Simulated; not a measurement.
# AgCl: response to strain

Aim: deform AgCl (zz strain of -3 %) and compute stress, forces and field gradients with LAPW, PAW and all-electron datasets made for the crystal.

Program: an electronic-structure code. Level of theory: DFT PBEsol, scalar-relativistic. These are calculated values, not measurements.

### 1 Starting point

It takes space group Cmcm (No. 63, orthorhombic). Conventional cell: a = 3.742 Å, b = 11.113 Å, c = 3.924 Å, α = 90.00°, β = 90.00°, γ = 90.00°. Ag (site symmetry m2m) is surrounded by 5 Cl at 2.73 to 2.91 Å and 2 Ag at 3.02 Å. Cl (site symmetry m2m) is surrounded by 5 Ag at 2.73 to 2.91 Å.

Coordinates:

```
Ag Cl
1.0
     1.87091   -5.55660    0.00000
     1.87091    5.55660    0.00000
     0.00000    0.00000    3.92404
Ag Cl
2 2
Direct
  0.39656 0.60344 0.75000
  0.60344 0.39656 0.25000
  0.86545 0.13455 0.25000
  0.13455 0.86545 0.75000
```

Atoms are numbered in the order of the input: Ag1, Ag2, Cl3, Cl4.

### 2 After the deformation

Space group Cmcm before, Cmcm after.

### 3 All-electron LAPW

input.yaml reads:

```yaml
crystal:
  lattice:
    - [1.870909703, -5.5565952358, 0.0]
    - [1.870909703, 5.5565952358, 0.0]
    - [0.0, 0.0, 3.8063162295]
  atoms:
    - { symbol: Ag, position: [0.3965554, 0.6034446, 0.75] }
    - { symbol: Ag, position: [0.6034446, 0.3965554, 0.25] }
    - { symbol: Cl, position: [0.86544873, 0.13455127, 0.25] }
    - { symbol: Cl, position: [0.13455127, 0.86544873, 0.75] }
kpoints:
  mp_grid: { grid: [9, 9, 8] }
  band_path:
    path:
      - [0.0, 0.0, 0.0]
      - [-0.5, 0.5, 0.0]
      - [-0.2783418463, 0.7216581537, 0.0]
      - [0.2783418463, 0.2783418463, 0.0]
      - [0.0, 0.0, 0.0]
      - [0.0, 0.0, 0.5]
      - [0.2783418463, 0.2783418463, 0.5]
      - [-0.2783418463, 0.7216581537, 0.5]
      - [-0.5, 0.5, 0.5]
    npoints: 5
scf:
  occupations: { method: fermi_dirac, width: 0.03 }
hamiltonian:
  xc: pbesol
  pseudopotentials: { kind: all_electron, lapw: { basis_error: 0.001 } }
output:
  forces: true
  stress: true
  eigenvalues: true
```

Launch:

```console
dft run input.yaml --threads 1 --pin off --max-ram 6144MiB --backend cpu --events-out ev --progress --plain --runs-dir out
```

Log, cut to the lines that bear on the results:

```text
LAPW: plane waves up to 7.674 Å⁻¹, error target 1.0e-3 eV per atom; small_component_spin mean_spin; Cl in spheres of 1.203 Å, 15 of its electrons in bands, Dirac shells []; Ag in spheres of 1.488 Å, 19 of its electrons in bands, Dirac shells []
[...]
Pseudopotentials: kind: all_electron
Pseudopotential: Ag, LAPW, valence charge 19, Koelling and Harmon's equation, gaussian nucleus
Pseudopotential: Cl, LAPW, valence charge 15, Koelling and Harmon's equation, gaussian nucleus
Functional definition: PBEsol
[...]
Crystal: 4 atoms, lattice volume = 79.140 Å³
Basis set: ecut = 224.38976911397407 eV, 613 PW (Γ), FFT grids on a1+a2, a2, a3, exchange–correlation at level 2
Bands: 41, of which v1, the nominal top of the filled ones, is band 34 counted from 1 (33 counted from 0)
Symmetry: 8 space group operations
Space group: Cmcm (ITA 63), of the structure as read, at distance tolerance 4.3e-5 Å
k-points: 125 of 648
[...]
SCF iter   1: F=—  HF=-314256.630708 eV  |F-HF|=—  |Δ(HF+E_count)|=         —  Δρ=2.24e-2  dr2=8.07e-1  ethr=1.19e-3  ⟨swp⟩=2.0  Hψ=33765  notcnv=0
[...]
the basis was enlarged: its passes take 274.8 KiB over the memory plan, 1 of 1 planned eigensolver slots
[...]
SCF iter   9: F=-314256.158451 eV  HF=-314256.158451 eV  |F-HF|=2.85e-8  |Δ(HF+E_count)|=   4.66e-8  Δρ=6.02e-6  dr2=4.98e-8  ethr=3.86e-10  ⟨swp⟩=2.1  Hψ=15012  notcnv=0
[...]
NSCF: frozen V_eff on 41 k-points
SCF converged after 9 iterations
Free energy (F): -314256.158451 eV
[...]
E sigma→0 (E₀):  -314256.158442 eV
Entropy (-TS):   -0.000019 eV (-0.005 meV/atom)
Fermi energy:    10.370812 eV
[...]
--- Forces (eV/Å), atoms counted from 1 ---
  atom   1  Ag     0.00000000    -0.03523302     0.00000000
  atom   2  Ag     0.00000000     0.03523302     0.00000000
  atom   3  Cl     0.00000000     0.01425956     0.00000000
  atom   4  Cl     0.00000000    -0.01425956     0.00000000
[...]
--- Stress (GPa, compression-positive) ---
       -1.153782       0.000000       0.000000
        0.000000      -1.104412       0.000000
        0.000000       0.000000      -0.995894
  P = ⅓ Tr σ = -1.0847 GPa (-10.847 kbar)
--- Band table (eV; the first three rows and the last of 125) ---
[...]
```

Run time: 1.7 min. Hardware: 1 thread of Arm Neoverse V2, shared host; peak memory 0.82 GiB.

Read from it: pressure -1.08 GPa; gap 0.31 eV, indirect from C0–Σ0 to Γ; largest force 0.035 eV/Å.

### 4 PAW with frozen cores

input.yaml reads:

```yaml
crystal:
  lattice:
    - [1.870909703, -5.5565952358, 0.0]
    - [1.870909703, 5.5565952358, 0.0]
    - [0.0, 0.0, 3.8063162295]
  atoms:
    - { symbol: Ag, position: [0.3965554, 0.6034446, 0.75] }
    - { symbol: Ag, position: [0.6034446, 0.3965554, 0.25] }
    - { symbol: Cl, position: [0.86544873, 0.13455127, 0.25] }
    - { symbol: Cl, position: [0.13455127, 0.86544873, 0.75] }
kpoints:
  mp_grid: { grid: [9, 9, 8] }
scf:
  occupations: { method: fermi_dirac, width: 0.03 }
hamiltonian:
  xc: pbesol
  pseudopotentials: { kind: paw }
output:
  forces: true
  stress: true
  eigenvalues: true
  efg: { contact_densities: true }
```

Launch:

```console
dft run input.yaml --threads 1 --pin off --max-ram 6144MiB --backend cpu --events-out ev --progress --plain --runs-dir out
```

Log, cut to the lines that bear on the results:

```text
Ag: output.efg is read without spin–orbit coupling, which moves field gradients at and beside such atoms by some per cent and up to a factor of two; PAW files take it under magnetization.noncollinear and magnetization.spin_orbit
[...]
Pseudopotentials: kind: paw
Pseudopotential: Ag, paw, valence charge 19, recommended cutoff 420 eV (normal)
Pseudopotential: Cl, paw, valence charge 7, recommended cutoff 420 eV (normal)
Functional definition: PBEsol
[...]
Crystal: 4 atoms, lattice volume = 79.140 Å³
Basis set: ecut = 420 eV, 1553 PW (Γ), exchange–correlation on 80×80×54 points (8 copies of the dense FFT grid, shifted against one another)
Bands: 32, of which v1, the nominal top of the filled ones, is band 26 counted from 1 (25 counted from 0)
Symmetry: 8 space group operations
Space group: Cmcm (ITA 63), of the structure as read, at distance tolerance 4.3e-5 Å
k-points: 125 of 648
[...]
--- Stress (GPa, compression-positive) ---
       -1.165686       0.000000       0.000000
        0.000000      -1.104088       0.000000
        0.000000       0.000000      -1.008378
  P = ⅓ Tr σ = -1.0927 GPa (-10.927 kbar)
--- PAW observables at the nuclei: V_zz in 10²¹ V/m², potentials from the cell's mean, atoms counted from 1 ---
  atom   1  Ag V_zz =    +5.701842   η = 0.0649   by run symmetry: allowed
            electrostatic potential = -7476.160083 V   contact ρ = 946938.383276 e/Å³
  atom   2  Ag V_zz =    +5.701842   η = 0.0649   by run symmetry: allowed
            electrostatic potential = -7476.160083 V   contact ρ = 946938.383276 e/Å³
  atom   3  Cl V_zz =    -6.209404   η = 0.4574   by run symmetry: allowed
            electrostatic potential = -1778.633717 V   contact ρ = 24020.707834 e/Å³
  atom   4  Cl V_zz =    -6.209404   η = 0.4574   by run symmetry: allowed
            electrostatic potential = -1778.633717 V   contact ρ = 24020.707834 e/Å³
--- Band table (eV; the first three rows and the last of 125) ---
[...]
```

It took 16 s on 1 thread of Arm Neoverse V2, shared host; peak memory 0.53 GiB.

In short: pressure -1.09 GPa; gap on the k mesh 0.33 eV; largest force 0.035 eV/Å; Vzz Ag1 5.70 (η = 0.06), Cl3 -6.21 (η = 0.46) (10²¹ V/m²).

### 5 All-electron PAW on datasets made for the crystal

input.yaml, as its differences from that of step 4:

```diff
@@ -16,3 +16,3 @@
   xc: pbesol
-  pseudopotentials: { kind: paw }
+  pseudopotentials: { kind: all_electron, datasets: crystal }
 output:
```

Launch:

```console
dft run input.yaml --threads 1 --pin off --max-ram 6144MiB --backend cpu --events-out ev --progress --plain --runs-dir out
```

Log:

```text
hamiltonian.pseudopotentials.datasets: crystal makes datasets for this crystal and solves the spheres of its atoms anew in each pass: cutoff 260.0 eV, the density's 1040.0 eV; for an error of 0.50 meV an atom under PBE, 2.0 meV for the cell; an energy difference from a run of another recipe may be off by several times the error for the cell, under r2SCAN by more, where some 0.1 meV an atom stays at smaller errors; Cl in spheres of 1.312 Å, 7 of its electrons in bands; Ag in spheres of 1.376 Å, 11 of its electrons in bands, 8 on its site; only band paths and densities of states list, in semicore columns, the levels of the semicore shells that are solved separately: 4s of Ag, 4p of Ag
Ag: output.efg is read without spin–orbit coupling, which moves field gradients at and beside such atoms by some per cent and up to a factor of two; PAW files take it under magnetization.noncollinear and magnetization.spin_orbit
Engine: dft
Pseudopotentials: kind: all_electron
Pseudopotential: Ag, paw, valence charge 19, recommended cutoff 260 eV (normal), Koelling and Harmon's equation, gaussian nucleus
Pseudopotential: Cl, paw, valence charge 7, recommended cutoff 260 eV (normal), Koelling and Harmon's equation, gaussian nucleus
Functional definition: PBEsol
  exchange = pbesol_x
  correlation = pbesol_c
Crystal: 4 atoms, lattice volume = 79.140 Å³
Basis set: ecut = 260 eV, 753 PW (Γ), exchange–correlation on 64×64×48 points (8 copies of the dense FFT grid, shifted against one another)
Bands: 22, of which v1, the nominal top of the filled ones, is band 18 counted from 1 (17 counted from 0)
Symmetry: 8 space group operations
Space group: Cmcm (ITA 63), of the structure as read, at distance tolerance 4.3e-5 Å
k-points: 125 of 648
Non-local potential: Ag, projectors of the file, l = 0: 1, l = 1: 1, l = 2: 2
Non-local potential: Cl, projectors of the file, l = 0: 1, l = 1: 1, l = 2: 2
PAW form: soft (Blöchl's): semilocal exchange-correlation on the pseudo side does not see the compensation charge
PAW one-centre angular grid: Ag, 590 points (default); XC on its mesh's 1875 points in the sphere
PAW one-centre angular grid: Cl, 110 points (default); XC on its mesh's 1965 points in the sphere
Initial density: superposition of atomic densities (neutral atoms: chi_scale 0, normalization atom)
Initial wavefunctions: pseudopotential atomic-orbital guess
Functional: x = pbesol(κ = 0.804, μ = 0.12345679012345678), c = pbesol(β = 0.046)
iter 1 solved again at ethr=4.13e-3 eV; its pass at ethr=1.00e-1 eV (dr2=1.49e0 eV) is discarded
SCF iter   1: F=—  HF=-314256.613638 eV  |F-HF|=—  |Δ(HF+E_count)|=         —  Δρ=2.97e-2  dr2=1.44e0  ethr=4.13e-3  ⟨swp⟩=3.2  Hψ=13563  notcnv=0
preconditioner: auto → Resta (q_TF=auto, 2.393 Å⁻¹)  ε∞=8.6  [insulator: Δε(μ)=0.177 eV  Ē_g=9.092 eV  σ=0.030 eV  W_gap=0.80  n_scr=18 (ndim 8)  ℏωp=25.0 eV  f_vac=0.000  D(μ)=0.04/eV (n_scr^D=0)  ε∞_Penn≈8.6]
SCF iter   2: F=—  HF=-314256.235393 eV  |F-HF|=—  |Δ(HF+E_count)|=   3.78e-1  Δρ=1.26e-2  dr2=2.51e-1  ethr=4.00e-3  ⟨swp⟩=3.1  Hψ=5926  notcnv=0  defer=1
SCF iter   3: F=—  HF=-314256.156072 eV  |F-HF|=—  |Δ(HF+E_count)|=   7.93e-2  Δρ=5.20e-3  dr2=2.51e-2  ethr=6.97e-4  ⟨swp⟩=3.4  Hψ=7313  notcnv=0  defer=14
SCF iter   4: F=—  HF=-314256.157407 eV  |F-HF|=—  |Δ(HF+E_count)|=   1.33e-3  Δρ=3.61e-3  dr2=6.97e-3  ethr=6.98e-5  ⟨swp⟩=3.4  Hψ=7589  notcnv=0  defer=13
iter 5 solved again at ethr=1.84e-6 eV; its pass at ethr=1.94e-5 eV (dr2=6.62e-4 eV) is discarded
SCF iter   5: F=—  HF=-314256.159356 eV  |F-HF|=—  |Δ(HF+E_count)|=   1.95e-3  Δρ=1.06e-3  dr2=6.74e-4  ethr=1.84e-6  ⟨swp⟩=2.0  Hψ=11330  notcnv=0  defer=3
SCF iter   6: F=—  HF=-314256.159204 eV  |F-HF|=—  |Δ(HF+E_count)|=   1.52e-4  Δρ=3.89e-4  dr2=9.49e-5  ethr=1.84e-6  ⟨swp⟩=2.0  Hψ=5009  notcnv=0  defer=3
SCF iter   7: F=—  HF=-314256.159202 eV  |F-HF|=—  |Δ(HF+E_count)|=   1.10e-6  Δρ=1.08e-4  dr2=1.06e-5  ethr=2.64e-7  ⟨swp⟩=3.0  Hψ=6570  notcnv=0  defer=2
SCF iter   8: F=—  HF=-314256.159203 eV  |F-HF|=—  |Δ(HF+E_count)|=   2.90e-7  Δρ=3.74e-5  dr2=1.36e-6  ethr=2.94e-8  ⟨swp⟩=2.0  Hψ=5016  notcnv=0  defer=2
SCF iter   9: F=-314256.159202 eV  HF=-314256.159202 eV  |F-HF|=2.74e-8  |Δ(HF+E_count)|=   3.39e-7  Δρ=9.73e-6  dr2=8.20e-8  ethr=3.77e-9  ⟨swp⟩=3.0  Hψ=6797  notcnv=0  defer=1
SCF 1 converged in 9 iterations: F = -314256.159204 eV  dr2 = 8.20e-8
  Residual-converged pass: ⟨swp⟩=4.0  Hψ=7688  notcnv=0  max |occ|·‖R‖ = 6.7e-6 eV (tolerance 6.7e-6 eV)  dr2=8.45e-8  dr2_onsite=3.65e-8  max |Δocc| = 2.9e-12
SCF converged after 9 iterations
Free energy (F): -314256.159204 eV
Harris-Foulkes:  -314256.159204 eV  (|F-HF|=2.74e-8)
Internal energy: -314256.159185 eV  (E = F + TS)
E sigma→0 (E₀):  -314256.159194 eV
Entropy (-TS):   -0.000019 eV (-0.005 meV/atom)
Past the cutoff: the bands carry plane waves up to 1.75 times it, of which those up to 1.5 times it add -0.000175 eV an atom, each by itself; the spheres take 0.000265 eV an atom off the energy for waves past 1.75 times it
By the cutoff:   a pressure is off by up to 0.007 GPa (1.2 times the spheres' own share and the shells' term, over an atom's volume, and 0.004 GPa: a bound that held against runs at twice the plane waves)
Past the cutoffs: a stress includes 0.0011 GPa for waves and charges beyond them, in addition to the slope of what the spheres take
In the spheres:  the bands' charges fall short by 1.9e-7 e at most (sound up to 1e-3), those of shells solved beside the bands by 3.0e-7 e (sound up to 5e-4)
Fermi energy:    10.370651 eV
--- Per-component energies (eV) ---
  The terms above E_closure are by the made datasets' own strengths, without shells solved beside the bands.
--- Forces (eV/Å), atoms counted from 1 ---
  atom   1  Ag     0.00000000    -0.03539589     0.00000000
  atom   2  Ag     0.00000000     0.03539589     0.00000000
  atom   3  Cl     0.00000000     0.01442725     0.00000000
  atom   4  Cl     0.00000000    -0.01442725     0.00000000
  max |Σ_I F_I| component: 0.00e0 eV/Å
--- Stress (GPa, compression-positive) ---
       -1.152563       0.000000       0.000000
        0.000000      -1.103648       0.000000
        0.000000       0.000000      -0.995171
  P = ⅓ Tr σ = -1.0838 GPa (-10.838 kbar)
  It holds what live shells' own plane waves past their cutoff add
--- PAW observables at the nuclei: V_zz in 10²¹ V/m², potentials from the cell's mean, atoms counted from 1 ---
  atom   1  Ag V_zz =    +5.665500   η = 0.0624   by run symmetry: allowed
            electrostatic potential = -7474.197717 V   contact ρ = 946932.024563 e/Å³
  atom   2  Ag V_zz =    +5.665500   η = 0.0624   by run symmetry: allowed
            electrostatic potential = -7474.197717 V   contact ρ = 946932.024563 e/Å³
  atom   3  Cl V_zz =    -6.165357   η = 0.4587   by run symmetry: allowed
            electrostatic potential = -1777.242423 V   contact ρ = 24045.339591 e/Å³
  atom   4  Cl V_zz =    -6.165357   η = 0.4587   by run symmetry: allowed
            electrostatic potential = -1777.242423 V   contact ρ = 24045.339591 e/Å³
--- Band table (eV; the first three rows and the last of 125) ---
  k-point 0: bands = ["-5.2341", "-4.5757", "5.3297", "6.5580", "6.6482", "6.7870", "6.8190", "7.1585", "7.2009", "7.2775", "7.5135", "7.5351", "7.6328", "7.6411", "7.7756", "8.2889", "8.4233", "8.5490", "10.4965", "13.1685"]
  k-point 1: bands = ["-5.1786", "-4.5631", "5.3741", "6.1738", "6.3150", "6.6613", "6.7201", "6.7355", "7.0668", "7.2610", "7.4694", "7.5459", "7.7038", "7.9236", "8.3094", "8.3532", "8.4354", "8.7188", "11.1104", "13.5907"]
  k-point 2: bands = ["-5.0293", "-4.5440", "5.4327", "5.4710", "5.8932", "6.0927", "6.1577", "6.5621", "7.1742", "7.2222", "7.5271", "7.6369", "7.7387", "7.9227", "8.5355", "8.5929", "9.2174", "9.2278", "12.2336", "14.5940"]
  k-point 124: bands = ["-4.6440", "-4.6440", "4.4153", "4.4153", "5.6239", "5.6239", "6.0366", "6.0366", "7.5398", "7.5398", "7.5950", "7.5950", "8.2209", "8.2209", "9.2597", "9.2597", "10.0849", "10.0849", "13.5950", "13.5950"]
```

Wall time 32 s (1 thread of Arm Neoverse V2, shared host); peak memory 0.89 GiB.

Result: pressure -1.08 GPa; gap on the k mesh 0.33 eV; largest force 0.035 eV/Å; Vzz Ag1 5.67 (η = 0.06), Cl3 -6.17 (η = 0.46) (10²¹ V/m²).

### 6 Stress and forces compared

Stress (GPa, compression positive):

```csv
method,xx,yy,zz,yz,xz,xy
LAPW,-1.15,-1.10,-1.00,0.00,0.00,0.00
PAW,-1.17,-1.10,-1.01,0.00,0.00,0.00
crystal datasets,-1.15,-1.10,-1.00,0.00,0.00,0.00
```

Forces (eV/Å):

```csv
atom,LAPW x,LAPW y,LAPW z,PAW x,PAW y,PAW z,crystal datasets x,crystal datasets y,crystal datasets z
Ag1,0.000,-0.035,0.000,0.000,-0.035,0.000,0.000,-0.035,0.000
Ag2,0.000,0.035,0.000,0.000,0.035,0.000,0.000,0.035,0.000
Cl3,0.000,0.014,0.000,0.000,0.014,0.000,0.000,0.014,0.000
Cl4,0.000,-0.014,0.000,0.000,-0.014,0.000,0.000,-0.014,0.000
```

```
          method  pressure (GPa)  gap on the k mesh (eV)  largest force (eV/Å)  Vzz Ag1 (10²¹ V/m²)  Vzz Cl3 (10²¹ V/m²)  SCF cycles, all passes
            LAPW           -1.08                    0.33                 0.035                    –                    –                       9
             PAW           -1.09                    0.33                 0.035                 5.70                -6.21                       7
crystal datasets           -1.08                    0.33                 0.035                 5.67                -6.17                       9
```

### 7 What came out

| quantity | value |
| --- | --- |
| pressure | LAPW -1.08, PAW -1.09, crystal datasets -1.08 GPa |
| largest shear or deviatoric stress (LAPW) | 0.09 GPa |

In words: The largest part of the stress beyond the pressure is 0.09 GPa in size, in the zz component; the atoms are carried along and not relaxed. No run of the undeformed cell stands beside it, so the pressure holds what the given cell had before the change. PAW: stress within 0.01 GPa of LAPW, forces within 1 meV/Å. Crystal datasets: stress within 0.01 GPa of LAPW, forces within 1 meV/Å.
